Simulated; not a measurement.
# C₃H₁₁BOS: single points with varied inputs, part 2 of 2

Gaussian basis; the settings change from run to run. Earlier steps stand in the parts before.

## 6. B3LYP/aug-cc-pVTZ

Contents of in.yaml:

```yaml
crystal:
  periodic: [false, false, false]
  atoms:
    - {symbol: C, position_ang: [-0.796791, -1.524295, -1.212217]}
    - {symbol: O, position_ang: [-0.883725, -0.203456, -0.720647]}
    - {symbol: B, position_ang: [-0.414908, 0.140789, 0.514048]}
    - {symbol: C, position_ang: [0.235816, -0.928604, 1.466158]}
    - {symbol: C, position_ang: [-0.554055, 1.653291, 0.907236]}
    - {symbol: S, position_ang: [2.186912, 1.032020, -1.991998]}
    - {symbol: H, position_ang: [-1.334449, -2.226339, -0.569235]}
    - {symbol: H, position_ang: [-1.248698, -1.541007, -2.204343]}
    - {symbol: H, position_ang: [0.245264, -1.848424, -1.291041]}
    - {symbol: H, position_ang: [0.466068, -0.530360, 2.455352]}
    - {symbol: H, position_ang: [1.175809, -1.287491, 1.028805]}
    - {symbol: H, position_ang: [-0.394937, -1.814641, 1.593773]}
    - {symbol: H, position_ang: [-1.224353, 1.753137, 1.769113]}
    - {symbol: H, position_ang: [0.408249, 2.056939, 1.240489]}
    - {symbol: H, position_ang: [-0.941632, 2.279559, 0.101562]}
    - {symbol: H, position_ang: [2.204865, 2.075757, -1.149617]}
    - {symbol: H, position_ang: [0.851668, 0.912727, -1.897240]}
basis:
  gaussian: {orbitals: aug-cc-pVTZ}
hamiltonian: {xc: {name: B3LYP}}
```

Command:

```bash
$ dft run in.yaml --threads 4 --pin off --events-out ev --progress --plain --max-ram 11315MiB
```

Standard output (excerpt; [...] marks lines left out):

```text
Functional definition: B3LYP
  name "B3LYP"
  cite "Stephens, Devlin, Chabalowski & Frisch, J. Phys. Chem. 98, 11623 (1994) doi:10.1021/j100096a001"
  cite "Becke, Phys. Rev. A 38, 3098 (1988) doi:10.1103/PhysRevA.38.3098"
  cite "Lee, Yang & Parr, Phys. Rev. B 37, 785 (1988) doi:10.1103/PhysRevB.37.785"
  cite "Vosko, Wilk & Nusair, Can. J. Phys. 58, 1200 (1980) doi:10.1139/p80-159"
[...]
2095 factors; their error is unknown
[...]
mean field -16854.66789163 eV, -619.3976205133 hartree, gradient 6.7e-5 eV, S^2 0.000000; 0 other end points of the search recorded, 0 dependent functions left out
reference -16854.66827345 eV, -619.3976345447 hartree; 29, 29 occupied and 504, 504 virtual orbitals, 2095 factors
Total energy: -16854.66827345 eV, -619.3976345447 hartree
```

It took 15 s on 4 threads of Arm Neoverse V2, shared host; peak memory 2.1 GiB.

## 7. wB97M-V/cc-pVTZ-DK

Edit in.yaml of step 6 so:

```diff
@@ -21,3 +21,3 @@
 basis:
-  gaussian: {orbitals: aug-cc-pVTZ}
-hamiltonian: {xc: {name: B3LYP}}
+  gaussian: {orbitals: cc-pVTZ-DK}
+hamiltonian: {xc: {name: wB97M-V}}
```

Launched as before.

Standard output (excerpt; [...] marks lines left out):

```text
Functional definition: wB97M-V
  name "wB97M-V"
  cite "Mardirossian & Head-Gordon, J. Chem. Phys. 144, 214110 (2016) doi:10.1063/1.4952647"
  cite "Becke, J. Chem. Phys. 107, 8554 (1997) doi:10.1063/1.475007"
  cite "Vydrov & Van Voorhis, J. Chem. Phys. 133, 244103 (2010) doi:10.1063/1.3521275"
  # Of w^i u^j: cxij and so on, Table III.
[...]
  gx(w, u) = 1 - cx + cx01*u + cx10*w
  gss(w, u) = css00 + css04*u^4 + css10*w + css20*w^2 + css43*w^4*u^3
  gos(w, u) = cos00 + cos10*w + (cos20 + cos21*u)*w^2 + (cos60 + cos61*u)*w^6
[...]
      + integral(e_c_pw_mod_opposite_spin*gos(b97_w_opposite, b97_u_opposite)) + vv10(b, c)
1812 factors; their error is unknown
458 factors; integrals over basis functions are off by at most 1.2e-5 eV
[...]
mean field -16881.92413244 eV, -620.3992688878 hartree, gradient 8.4e-5 eV, S^2 0.000000; 0 other end points of the search recorded, 0 dependent functions left out
reference -16881.92418943 eV, -620.3992709823 hartree; 29, 29 occupied and 309, 309 virtual orbitals, 1812 factors
Total energy: -16881.92418943 eV, -620.3992709823 hartree
Relativity: scalar
```

It took 15 s on 4 threads of Arm Neoverse V2, shared host; peak memory 1.1 GiB.

## 8. r2SCAN50/cc-pVTZ-DK

This run has atoms shaken by 0.15 Å, high accuracy.

Contents of in.yaml:

```yaml
crystal:
  periodic: [false, false, false]
  atoms:
    - {symbol: C, position_ang: [-0.965912, -1.504989, -1.429577]}
    - {symbol: O, position_ang: [-0.757849, -0.219080, -1.028153]}
    - {symbol: B, position_ang: [-0.533463, 0.277255, 0.437648]}
    - {symbol: C, position_ang: [0.392375, -0.630772, 1.298939]}
    - {symbol: C, position_ang: [-0.565726, 1.472085, 1.001760]}
    - {symbol: S, position_ang: [2.307616, 1.203784, -2.132523]}
    - {symbol: H, position_ang: [-1.152667, -2.326051, -0.741062]}
    - {symbol: H, position_ang: [-1.207647, -1.798196, -1.855753]}
    - {symbol: H, position_ang: [0.269578, -1.847928, -1.164105]}
    - {symbol: H, position_ang: [0.448992, -0.483501, 2.382720]}
    - {symbol: H, position_ang: [1.144862, -1.264201, 0.881320]}
    - {symbol: H, position_ang: [-0.384748, -1.676748, 1.750681]}
    - {symbol: H, position_ang: [-1.266409, 1.688139, 1.509036]}
    - {symbol: H, position_ang: [0.492901, 2.150672, 1.218670]}
    - {symbol: H, position_ang: [-0.958003, 2.364707, 0.020669]}
    - {symbol: H, position_ang: [2.528661, 2.236646, -0.944601]}
    - {symbol: H, position_ang: [0.907438, 0.911455, -1.977446]}
basis:
  gaussian: {orbitals: cc-pVTZ-DK}
hamiltonian: {xc: {name: r2SCAN50}}
accuracy: high
output: {forces: true}
```

Launched as before.

Standard output (excerpt; [...] marks lines left out):

```text
Functional definition: r2SCAN50
  name "r2SCAN50"
  cite "Bursch, Neugebauer, Ehlert & Grimme, J. Chem. Phys. 156, 134105 (2022) doi:10.1063/5.0086040"
  cite "Furness, Kaplan, Ning, Perdew & Sun, J. Phys. Chem. Lett. 11, 8208 (2020) doi:10.1021/acs.jpclett.0c02405"
  cite "Furness, Kaplan, Ning, Perdew & Sun, J. Phys. Chem. Lett. 11, 9248 (2020) doi:10.1021/acs.jpclett.0c03077"
  parent r2scan
[...]
6158 factors; integrals over basis functions are off by at most 2.2e-8 eV
[...]
mean field -16855.39014353 eV, -619.4241627811 hartree, gradient 1.8e-8 eV, S^2 0.000000; 0 other end points of the search recorded, 0 dependent functions left out
[...]
reference -16855.39014417 eV, -619.4241628045 hartree; 29, 29 occupied and 309, 309 virtual orbitals, 6158 factors
Total energy: -16855.39014417 eV, -619.4241628045 hartree
Relativity: scalar
[...]
Atom 7 at    -1.207647    -1.798196    -1.855753 Å, force   -44.738439   -49.703188   -82.212314 eV/Å
Atom 8 at     0.269578    -1.847928    -1.164105 Å, force    -3.033763    -0.177529    -2.548380 eV/Å
Atom 9 at     0.448992    -0.483501     2.382720 Å, force     1.141892     1.218125    -0.695597 eV/Å
Atom 10 at     1.144862    -1.264201     0.881320 Å, force     0.666204     0.155987    -0.184493 eV/Å
Atom 11 at    -0.384748    -1.676748     1.750681 Å, force     1.549617     2.530385    -2.102676 eV/Å
Atom 12 at    -1.266409     1.688139     1.509036 Å, force    -8.777046     2.838796     7.872825 eV/Å
Atom 13 at     0.492901     2.150672     1.218670 Å, force    -3.335631    -2.902167    -0.029942 eV/Å
Atom 14 at    -0.958003     2.364707     0.020669 Å, force     0.953916    -2.673839     2.516066 eV/Å
Atom 15 at     2.528661     2.236646    -0.944601 Å, force    -0.958539    -2.611081    -2.885393 eV/Å
Atom 16 at     0.907438     0.911455    -1.977446 Å, force     2.085450     0.667985     0.163988 eV/Å
Dipole moment:    -0.302959     0.022715     0.570951 e Å
```

Wall time 64 s (4 threads of Arm Neoverse V2, shared host); peak memory 4.1 GiB.

Largest force 109.756 eV/Å, dipole 3.11 D.

## 9. r2SCAN/6-31G*

This run has a grid of angular degree 23, D4 dispersion.

Contents of in.yaml:

```yaml
crystal:
  periodic: [false, false, false]
  atoms:
    - {symbol: C, position_ang: [-0.796791, -1.524295, -1.212217]}
    - {symbol: O, position_ang: [-0.883725, -0.203456, -0.720647]}
    - {symbol: B, position_ang: [-0.414908, 0.140789, 0.514048]}
    - {symbol: C, position_ang: [0.235816, -0.928604, 1.466158]}
    - {symbol: C, position_ang: [-0.554055, 1.653291, 0.907236]}
    - {symbol: S, position_ang: [2.186912, 1.032020, -1.991998]}
    - {symbol: H, position_ang: [-1.334449, -2.226339, -0.569235]}
    - {symbol: H, position_ang: [-1.248698, -1.541007, -2.204343]}
    - {symbol: H, position_ang: [0.245264, -1.848424, -1.291041]}
    - {symbol: H, position_ang: [0.466068, -0.530360, 2.455352]}
    - {symbol: H, position_ang: [1.175809, -1.287491, 1.028805]}
    - {symbol: H, position_ang: [-0.394937, -1.814641, 1.593773]}
    - {symbol: H, position_ang: [-1.224353, 1.753137, 1.769113]}
    - {symbol: H, position_ang: [0.408249, 2.056939, 1.240489]}
    - {symbol: H, position_ang: [-0.941632, 2.279559, 0.101562]}
    - {symbol: H, position_ang: [2.204865, 2.075757, -1.149617]}
    - {symbol: H, position_ang: [0.851668, 0.912727, -1.897240]}
basis:
  gaussian: {orbitals: "6-31G*", final_grid: {core_spheres: 8, valence_spheres: 7, degree: 23}}
hamiltonian: {xc: {name: r2SCAN}, dispersion: d4}
```

The command is unchanged.

Standard output:

```text
Functional definition: r2SCAN
  name "r2SCAN"
  cite "Furness, Kaplan, Ning, Perdew & Sun, J. Phys. Chem. Lett. 11, 8208 (2020) doi:10.1021/acs.jpclett.0c02405"
  cite "Furness, Kaplan, Ning, Perdew & Sun, J. Phys. Chem. Lett. 11, 9248 (2020) doi:10.1021/acs.jpclett.0c03077"
  parent r2scan
  parameter k0 = 0.174
  parameter k1 = 0.065
  parameter a1 = 4.9479
  exchange = r2scan_x(k0 = k0, k1 = k1, a1 = a1)
  correlation = r2scan_c
1487 factors; their error is unknown
mean field evaluation 1: about -16835.1155 eV, gradient 6.8e1 eV
mean field evaluation 2: about -16829.1401 eV, gradient 8.4e1 eV
mean field evaluation 4: about -16845.5233 eV, gradient 2.9e0 eV
mean field evaluation 8: about -16845.5400 eV, gradient 5.7e-2 eV
mean field evaluation 16: about -16845.4461 eV, gradient 9.3e-5 eV
mean field -16845.44607454 eV, -619.0587249860 hartree, gradient 2.2e-5 eV, S^2 0.000000; 0 other end points of the search recorded, 0 dependent functions left out
reference -16845.44608019 eV, -619.0587251935 hartree; 29, 29 occupied and 87, 87 virtual orbitals, 1487 factors
Total energy: -16845.54223693 eV, -619.0622588886 hartree
```

It took 1.2 s on 4 threads of Arm Neoverse V2, shared host.

## 10. MP2/x2c-TZVPPall

Set apart from the defaults: charge -1, multiplicity 2.

Edit in.yaml of step 9 so:

```diff
@@ -21,3 +21,6 @@
 basis:
-  gaussian: {orbitals: "6-31G*", final_grid: {core_spheres: 8, valence_spheres: 7, degree: 23}}
-hamiltonian: {xc: {name: r2SCAN}, dispersion: d4}
+  gaussian: {orbitals: x2c-TZVPPall}
+total_charge: -1
+magnetization: {spin_polarized: true, initial_magnetization: 1}
+hamiltonian: {xc: {name: HF}}
+correlation: {method: mp2}
```

Launched as before.

Standard output (excerpt; [...] marks lines left out):

```text
Functional definition: HF
  name "HF"
  cite "Fock, Z. Phys. 61, 126 (1930) doi:10.1007/BF01340294"
  parent pbe
[...]
2044 factors; integrals over basis functions are off by at most 1.2e-3 eV
[...]
a density is far from that of the atoms, so the factors are made again for it
2110 factors; integrals over basis functions are off by at most 1.2e-3 eV
[...]
mean field -16825.37963179 eV, -618.3212968163 hartree, gradient 6.1e-6 eV, S^2 0.752024; 11 other end points of the search recorded, 0 dependent functions left out
10 core orbitals not correlated: weight in the atoms' cores, before any rotation towards them, 1.000 or more for the frozen orbitals, at most 0.000 for the correlated occupied ones
reference -16825.37963179 eV, -618.3212968163 hartree; 20, 19 occupied and 321, 322 virtual orbitals, 2110 factors
second order -29.80812588 eV of doubles, -0.00000000 eV of singles
Total energy: -16855.18775767 eV, -619.4167252377 hartree
Relativity: scalar
```

It took 1.8 min on 4 threads of Arm Neoverse V2, shared host; peak memory 1.5 GiB.

⟨S²⟩ 0.752.

## 11. All runs side by side

```csv
level,charge,multiplicity,geometry,functions,energy (eV),time
LC-wPBE/6-31++G**,0,3,relaxed,184,-16838.334,49 s
revPBE0/6-31G*,0,1,shaken,116,-16845.200,1.1 s
B97/aug-cc-pVTZ,0,1,shaken,533,-16845.814,41 s
RPBE/6-31G*,0,1,relaxed,116,-16849.092,1.2 s
B3LYP/aug-cc-pVTZ,0,1,relaxed,533,-16854.668,15 s
wB97M-V/cc-pVTZ-DK,0,1,relaxed,338,-16881.924,15 s
r2SCAN50/cc-pVTZ-DK,0,1,shaken,338,-16855.390,64 s
r2SCAN/6-31G*,0,1,relaxed,116,-16845.542,1.2 s
MP2/x2c-TZVPPall,-1,2,relaxed,351,-16855.188,1.8 min
```

## 12. What came out

What follows sums up all 2 parts.

| quantity | value |
| --- | --- |
| runs | 9 |
| quickest | revPBE0/6-31G*, 1.1 s |
| slowest | MP2/x2c-TZVPPall, 1.8 min |
| spread of total energies, same state and geometry | 36.4 eV |

**Reading.** Run time spans a factor of 100, from revPBE0/6-31G* to MP2/x2c-TZVPPall. The jobs differ in tasks and options as well as level. Total energies at one charge and spin differ by 36 eV between levels, so only differences within one level mean anything. Some of these runs are scalar-relativistic and others not, which shifts the totals of all-electron atoms past neon by several eV an atom and more; core potentials, where a basis has them, take the core out of the total altogether.
